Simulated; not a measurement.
# Bis(diethylamino)silane (BDEAS) (C8H22N2Si): single points with varied inputs, part 2 of 2

Gaussian basis; the settings change from run to run. The steps go on from the part before.

### 8 B3LYP5/aug-pcseg-2

Input file in.yaml:

```yaml
crystal:
  periodic: [false, false, false]
  atoms:
    - {symbol: C, position_ang: [-0.974635, -0.774251, -2.202329]}
    - {symbol: C, position_ang: [-0.345523, 0.585842, -1.943164]}
    - {symbol: N, position_ang: [-0.698758, 1.159249, -0.659091]}
    - {symbol: C, position_ang: [-1.997855, 1.790705, -0.572623]}
    - {symbol: C, position_ang: [-2.066635, 3.163725, -1.224732]}
    - {symbol: Si, position_ang: [0.433920, 1.115226, 0.625693]}
    - {symbol: N, position_ang: [0.949350, -0.472956, 1.018326]}
    - {symbol: C, position_ang: [2.329954, -0.905693, 0.995127]}
    - {symbol: C, position_ang: [2.653263, -1.863385, -0.142234]}
    - {symbol: C, position_ang: [-0.025112, -1.441721, 1.480317]}
    - {symbol: C, position_ang: [-0.028346, -1.641705, 2.988456]}
    - {symbol: H, position_ang: [-0.701744, -1.146353, -3.193601]}
    - {symbol: H, position_ang: [-2.065115, -0.723908, -2.155931]}
    - {symbol: H, position_ang: [-0.636668, -1.497876, -1.458041]}
    - {symbol: H, position_ang: [0.744898, 0.487785, -1.993769]}
    - {symbol: H, position_ang: [-0.615634, 1.278803, -2.750193]}
    - {symbol: H, position_ang: [-2.758726, 1.136041, -1.018524]}
    - {symbol: H, position_ang: [-2.263948, 1.885228, 0.484178]}
    - {symbol: H, position_ang: [-1.802885, 3.120661, -2.284140]}
    - {symbol: H, position_ang: [-3.076632, 3.576402, -1.152289]}
    - {symbol: H, position_ang: [-1.376802, 3.855107, -0.735136]}
    - {symbol: H, position_ang: [1.707432, 1.823686, 0.308726]}
    - {symbol: H, position_ang: [-0.285998, 1.795024, 1.742745]}
    - {symbol: H, position_ang: [2.598934, -1.372299, 1.952171]}
    - {symbol: H, position_ang: [2.964537, -0.019618, 0.907171]}
    - {symbol: H, position_ang: [2.044505, -2.769315, -0.094926]}
    - {symbol: H, position_ang: [2.471957, -1.387753, -1.109163]}
    - {symbol: H, position_ang: [3.702068, -2.169495, -0.102035]}
    - {symbol: H, position_ang: [-1.017658, -1.108857, 1.157021]}
    - {symbol: H, position_ang: [0.134960, -2.406315, 0.981157]}
    - {symbol: H, position_ang: [-0.782225, -2.378103, 3.279329]}
    - {symbol: H, position_ang: [0.939087, -1.999569, 3.348026]}
    - {symbol: H, position_ang: [-0.250364, -0.702212, 3.499780]}
basis:
  gaussian: {orbitals: aug-pcseg-2}
hamiltonian: {xc: {name: B3LYP5}}
```

Command:

```console
$ dft run in.yaml --threads 11 --pin off --events-out ev --progress --plain --max-ram 110592MiB --backend cuda --devices 0, --max-vram 75GiB
```

Log, cut to the lines that bear on the results:

```text
Functional definition: B3LYP5
  name "B3LYP5"
  cite "Stephens, Devlin, Chabalowski & Frisch, J. Phys. Chem. 98, 11623 (1994) doi:10.1021/j100096a001"
  cite "Becke, Phys. Rev. A 38, 3098 (1988) doi:10.1103/PhysRevA.38.3098"
  cite "Lee, Yang & Parr, Phys. Rev. B 37, 785 (1988) doi:10.1103/PhysRevB.37.785"
  cite "Vosko, Wilk & Nusair, Can. J. Phys. 58, 1200 (1980) doi:10.1139/p80-159"
[...]
3690 factors; their error is unknown
[...]
mean field -19510.23322355 eV, -716.9878464545 hartree, gradient 2.8e-5 eV, S^2 0.000000; 0 other end points of the search recorded, 2 dependent functions left out
reference -19510.23373958 eV, -716.9878654182 hartree; 49, 49 occupied and 965, 965 virtual orbitals, 3690 factors
Total energy: -19510.23373958 eV, -716.9878654182 hartree
```

Wall time 5.5 s (1 × H100 with 11 threads of AMD EPYC 7R13, shared host); peak host memory 1.6 GiB.

### 9 r2SCAN50/STO-3G

Options: density fitting with def2-universal-jkfit, D4 dispersion.

Changes to in.yaml since step 8:

```diff
@@ -37,3 +37,3 @@
 basis:
-  gaussian: {orbitals: aug-pcseg-2}
-hamiltonian: {xc: {name: B3LYP5}}
+  gaussian: {orbitals: STO-3G, fitting: {mean_field: def2-universal-jkfit}}
+hamiltonian: {xc: {name: r2SCAN50}, dispersion: d4}
```

Command:

```console
$ dft run in.yaml --threads 11 --pin off --events-out ev --progress --plain --max-ram 110592MiB --backend cpu
```

Log, cut to the lines that bear on the results:

```text
Functional definition: r2SCAN50
  name "r2SCAN50"
  cite "Bursch, Neugebauer, Ehlert & Grimme, J. Chem. Phys. 156, 134105 (2022) doi:10.1063/5.0086040"
  cite "Furness, Kaplan, Ning, Perdew & Sun, J. Phys. Chem. Lett. 11, 8208 (2020) doi:10.1021/acs.jpclett.0c02405"
  cite "Furness, Kaplan, Ning, Perdew & Sun, J. Phys. Chem. Lett. 11, 9248 (2020) doi:10.1021/acs.jpclett.0c03077"
  parent r2scan
[...]
1278 factors; integrals over basis functions are off by at most 7.5e-3 eV
[...]
mean field -19274.84899745 eV, -708.3376356945 hartree, gradient 4.8e-5 eV, S^2 0.000000; 0 other end points of the search recorded, 0 dependent functions left out
reference -19274.84900364 eV, -708.3376359219 hartree; 49, 49 occupied and 32, 32 virtual orbitals, 1278 factors
Total energy: -19275.19315540 eV, -708.3502832657 hartree
```

Wall time 1.4 s (11 threads of AMD EPYC 7R13, shared host); peak memory 0.38 GiB.

### 10 r2SCAN0/def2-SVPD

Options: atoms shaken by 0.08 Å, the search for lower states set to light.

Input file in.yaml:

```yaml
crystal:
  periodic: [false, false, false]
  atoms:
    - {symbol: C, position_ang: [-0.918691, -0.816348, -2.359181]}
    - {symbol: C, position_ang: [-0.304017, 0.579582, -1.885236]}
    - {symbol: N, position_ang: [-0.675136, 1.182411, -0.681314]}
    - {symbol: C, position_ang: [-2.007116, 1.747457, -0.473569]}
    - {symbol: C, position_ang: [-2.108202, 3.249376, -1.268892]}
    - {symbol: Si, position_ang: [0.301098, 1.179353, 0.635994]}
    - {symbol: N, position_ang: [0.941923, -0.441908, 1.137134]}
    - {symbol: C, position_ang: [2.291298, -0.886606, 1.035016]}
    - {symbol: C, position_ang: [2.636973, -1.836274, -0.122218]}
    - {symbol: C, position_ang: [0.013733, -1.353841, 1.446800]}
    - {symbol: C, position_ang: [0.075509, -1.651611, 2.958899]}
    - {symbol: H, position_ang: [-0.622738, -1.145502, -2.965112]}
    - {symbol: H, position_ang: [-2.097293, -0.706440, -2.227607]}
    - {symbol: H, position_ang: [-0.712040, -1.482426, -1.450199]}
    - {symbol: H, position_ang: [0.858835, 0.395013, -1.974885]}
    - {symbol: H, position_ang: [-0.646547, 1.222477, -2.810974]}
    - {symbol: H, position_ang: [-2.924321, 1.284457, -1.112023]}
    - {symbol: H, position_ang: [-2.201431, 1.913822, 0.466431]}
    - {symbol: H, position_ang: [-1.724839, 3.039363, -2.326359]}
    - {symbol: H, position_ang: [-3.035160, 3.663879, -1.195015]}
    - {symbol: H, position_ang: [-1.415600, 3.895777, -0.617757]}
    - {symbol: H, position_ang: [1.593394, 1.909481, 0.381171]}
    - {symbol: H, position_ang: [-0.341096, 1.635766, 1.660663]}
    - {symbol: H, position_ang: [2.551712, -1.237697, 1.944741]}
    - {symbol: H, position_ang: [2.952818, 0.062688, 0.959871]}
    - {symbol: H, position_ang: [2.092201, -2.763058, -0.118979]}
    - {symbol: H, position_ang: [2.469084, -1.459940, -1.185399]}
    - {symbol: H, position_ang: [3.696215, -2.103959, 0.049494]}
    - {symbol: H, position_ang: [-1.020543, -1.059720, 1.213978]}
    - {symbol: H, position_ang: [0.143954, -2.382387, 1.116726]}
    - {symbol: H, position_ang: [-0.669637, -2.339471, 3.335120]}
    - {symbol: H, position_ang: [0.897485, -1.975849, 3.493778]}
    - {symbol: H, position_ang: [-0.381830, -0.696778, 3.581221]}
basis:
  gaussian: {orbitals: def2-SVPD}
hamiltonian: {xc: {name: r2SCAN0}}
scf: {lower_state_search: light}
output: {forces: true}
```

Command:

```console
$ dft run in.yaml --threads 11 --pin off --events-out ev --progress --plain --max-ram 110592MiB --backend cuda --devices 0, --max-vram 75GiB
```

Log:

```text
Functional definition: r2SCAN0
  name "r2SCAN0"
  cite "Bursch, Neugebauer, Ehlert & Grimme, J. Chem. Phys. 156, 134105 (2022) doi:10.1063/5.0086040"
  cite "Furness, Kaplan, Ning, Perdew & Sun, J. Phys. Chem. Lett. 11, 8208 (2020) doi:10.1021/acs.jpclett.0c02405"
  cite "Furness, Kaplan, Ning, Perdew & Sun, J. Phys. Chem. Lett. 11, 9248 (2020) doi:10.1021/acs.jpclett.0c03077"
  parent r2scan
  parameter a = 0.25
  parameter k0 = 0.174
  parameter k1 = 0.065
  parameter a1 = 4.9479
  exchange = (1 - a)*r2scan_x(k0 = k0, k1 = k1, a1 = a1) + a*exact_x
  correlation = r2scan_c
3355 factors; their error is unknown
mean field evaluation 1: about -19469.1995 eV, gradient 8.4e1 eV
mean field evaluation 2: about -19462.7139 eV, gradient 9.7e1 eV
mean field evaluation 4: about -19486.0163 eV, gradient 4.9e0 eV
mean field evaluation 8: about -19486.0739 eV, gradient 1.2e-1 eV
mean field evaluation 16: about -19486.0468 eV, gradient 4.7e-4 eV
mean field -19486.04679813 eV, -716.0990117145 hartree, gradient 4.8e-5 eV, S^2 0.000000; 0 other end points of the search recorded, 0 dependent functions left out
the calculation of the forces begins
reference -19486.04681830 eV, -716.0990124556 hartree; 49, 49 occupied and 351, 351 virtual orbitals, 3355 factors
Total energy: -19486.04681830 eV, -716.0990124556 hartree
Atom 0 at    -0.918691    -0.816348    -2.359181 Å, force   -15.872768    15.640007    33.687188 eV/Å
Atom 1 at    -0.304017     0.579582    -1.885236 Å, force     0.948491    -0.941620    -5.182841 eV/Å
Atom 2 at    -0.675136     1.182411    -0.681314 Å, force    -3.176641    -0.237436    -0.440763 eV/Å
Atom 3 at    -2.007116     1.747457    -0.473569 Å, force    -1.032403     1.288430   -10.055569 eV/Å
Atom 4 at    -2.108202     3.249376    -1.268892 Å, force     5.161805    -2.934564     1.730675 eV/Å
Atom 5 at     0.301098     1.179353     0.635994 Å, force     6.406373    -3.410948    -1.436155 eV/Å
Atom 6 at     0.941923    -0.441908     1.137134 Å, force     1.159143     4.334139    -3.033488 eV/Å
Atom 7 at     2.291298    -0.886606     1.035016 Å, force     0.275225     3.338991    -3.657443 eV/Å
Atom 8 at     2.636973    -1.836274    -0.122218 Å, force     0.598078     0.541840    -0.459992 eV/Å
Atom 9 at     0.013733    -1.353841     1.446800 Å, force    -1.990033    -3.438067     3.629304 eV/Å
Atom 10 at     0.075509    -1.651611     2.958899 Å, force    -4.921996     3.540880     1.994526 eV/Å
Atom 11 at    -0.622738    -1.145502    -2.965112 Å, force    13.530691   -14.782966   -29.120744 eV/Å
Atom 12 at    -2.097293    -0.706440    -2.227607 Å, force     2.510907    -0.413245    -1.166561 eV/Å
Atom 13 at    -0.712040    -1.482426    -1.450199 Å, force    -0.144889     0.427855    -1.264521 eV/Å
Atom 14 at     0.858835     0.395013    -1.974885 Å, force    -2.111426     0.886174     0.423559 eV/Å
Atom 15 at    -0.646547     1.222477    -2.810974 Å, force     1.137652    -0.403180     1.671467 eV/Å
Atom 16 at    -2.924321     1.284457    -1.112023 Å, force     2.271092    -0.148935     2.095111 eV/Å
Atom 17 at    -2.201431     1.913822     0.466431 Å, force    -1.324281     0.522648     5.487136 eV/Å
Atom 18 at    -1.724839     3.039363    -2.326359 Å, force    -0.594099     0.823801     1.516263 eV/Å
Atom 19 at    -3.035160     3.663879    -1.195015 Å, force    -3.069469     1.001144    -0.160335 eV/Å
Atom 20 at    -1.415600     3.895777    -0.617757 Å, force    -0.630492    -0.569387    -1.529903 eV/Å
Atom 21 at     1.593394     1.909481     0.381171 Å, force    -0.227355     0.015668     0.062223 eV/Å
Atom 22 at    -0.341096     1.635766     1.660663 Å, force    -2.938622     2.136844     4.125492 eV/Å
Atom 23 at     2.551712    -1.237697     1.944741 Å, force     1.250498    -2.055307     3.209890 eV/Å
Atom 24 at     2.952818     0.062688     0.959871 Å, force    -0.937250    -1.401529    -0.171632 eV/Å
Atom 25 at     2.092201    -2.763058    -0.118979 Å, force    -0.492480    -0.627836     0.408891 eV/Å
Atom 26 at     2.469084    -1.459940    -1.185399 Å, force     0.414996     0.129680     1.474467 eV/Å
Atom 27 at     3.696215    -2.103959     0.049494 Å, force    -0.231868     0.030867    -0.548799 eV/Å
Atom 28 at    -1.020543    -1.059720     1.213978 Å, force     0.143385    -0.012170    -0.111180 eV/Å
Atom 29 at     0.143954    -2.382387     1.116726 Å, force     0.183354    -0.217669    -1.511355 eV/Å
Atom 30 at    -0.669637    -2.339471     3.335120 Å, force    -0.662066    -0.890822    -0.542402 eV/Å
Atom 31 at     0.897485    -1.975849     3.493778 Å, force     2.742556    -0.370705     0.370679 eV/Å
Atom 32 at    -0.381830    -0.696778     3.581221 Å, force     1.623892    -1.802584    -1.493191 eV/Å
Dipole moment:    -0.186381    -0.050050    -0.128211 e Å
```

Run time: 3 s. Hardware: 1 × H100 with 11 threads of AMD EPYC 7R13, shared host; peak host memory 1.1 GiB.

Largest force 40.390 eV/Å, dipole 1.11 D.

### 11 The runs in one table

```csv
level,charge,multiplicity,geometry,functions,energy (eV),time
PBE/def2-TZVP,1,2,shaken,479,-19490.197,6.5 s
wPBEh/def2-mTZVP,0,1,relaxed,278,-19500.924,2.9 s
B97M-V/6-31G*,0,1,relaxed,213,-19511.011,24 s
LC-wPBE/aug-pcseg-2,0,1,relaxed,1016,-19509.753,13 s
wB97X-V/6-31G,0,1,relaxed,147,-19504.634,6 s
PBEsol/def2-SVP,0,1,scaled,268,-19411.735,1.2 s
B3LYP5/aug-pcseg-2,0,1,relaxed,1016,-19510.234,5.5 s
r2SCAN50/STO-3G,0,1,relaxed,81,-19275.193,1.4 s
r2SCAN0/def2-SVPD,0,1,shaken,400,-19486.047,3 s
```

### 12 Results

The summary covers parts 1 to 2.

| quantity | value |
| --- | --- |
| runs | 9 |
| quickest | PBEsol/def2-SVP, 1.2 s |
| slowest | B97M-V/6-31G*, 24 s |
| spread of total energies, same state and geometry | 235.8 eV |
| dipole, same state and geometry | 0.85 to 1.10 D |

**Reading.** B97M-V/6-31G* took 20 times as long as PBEsol/def2-SVP. The jobs differ in tasks and options as well as level. The totals spread over 236 eV; they can't be compared across methods or bases. At the PBE0-D4/def2-TZVP geometry and in the same state, runs without warnings or point charges leave forces up to 1.36 eV/Å (wB97X-V/6-31G), against 40.4 eV/Å where the atoms were moved. At that geometry and state the dipole changes by 31 % between the lowest and highest value.
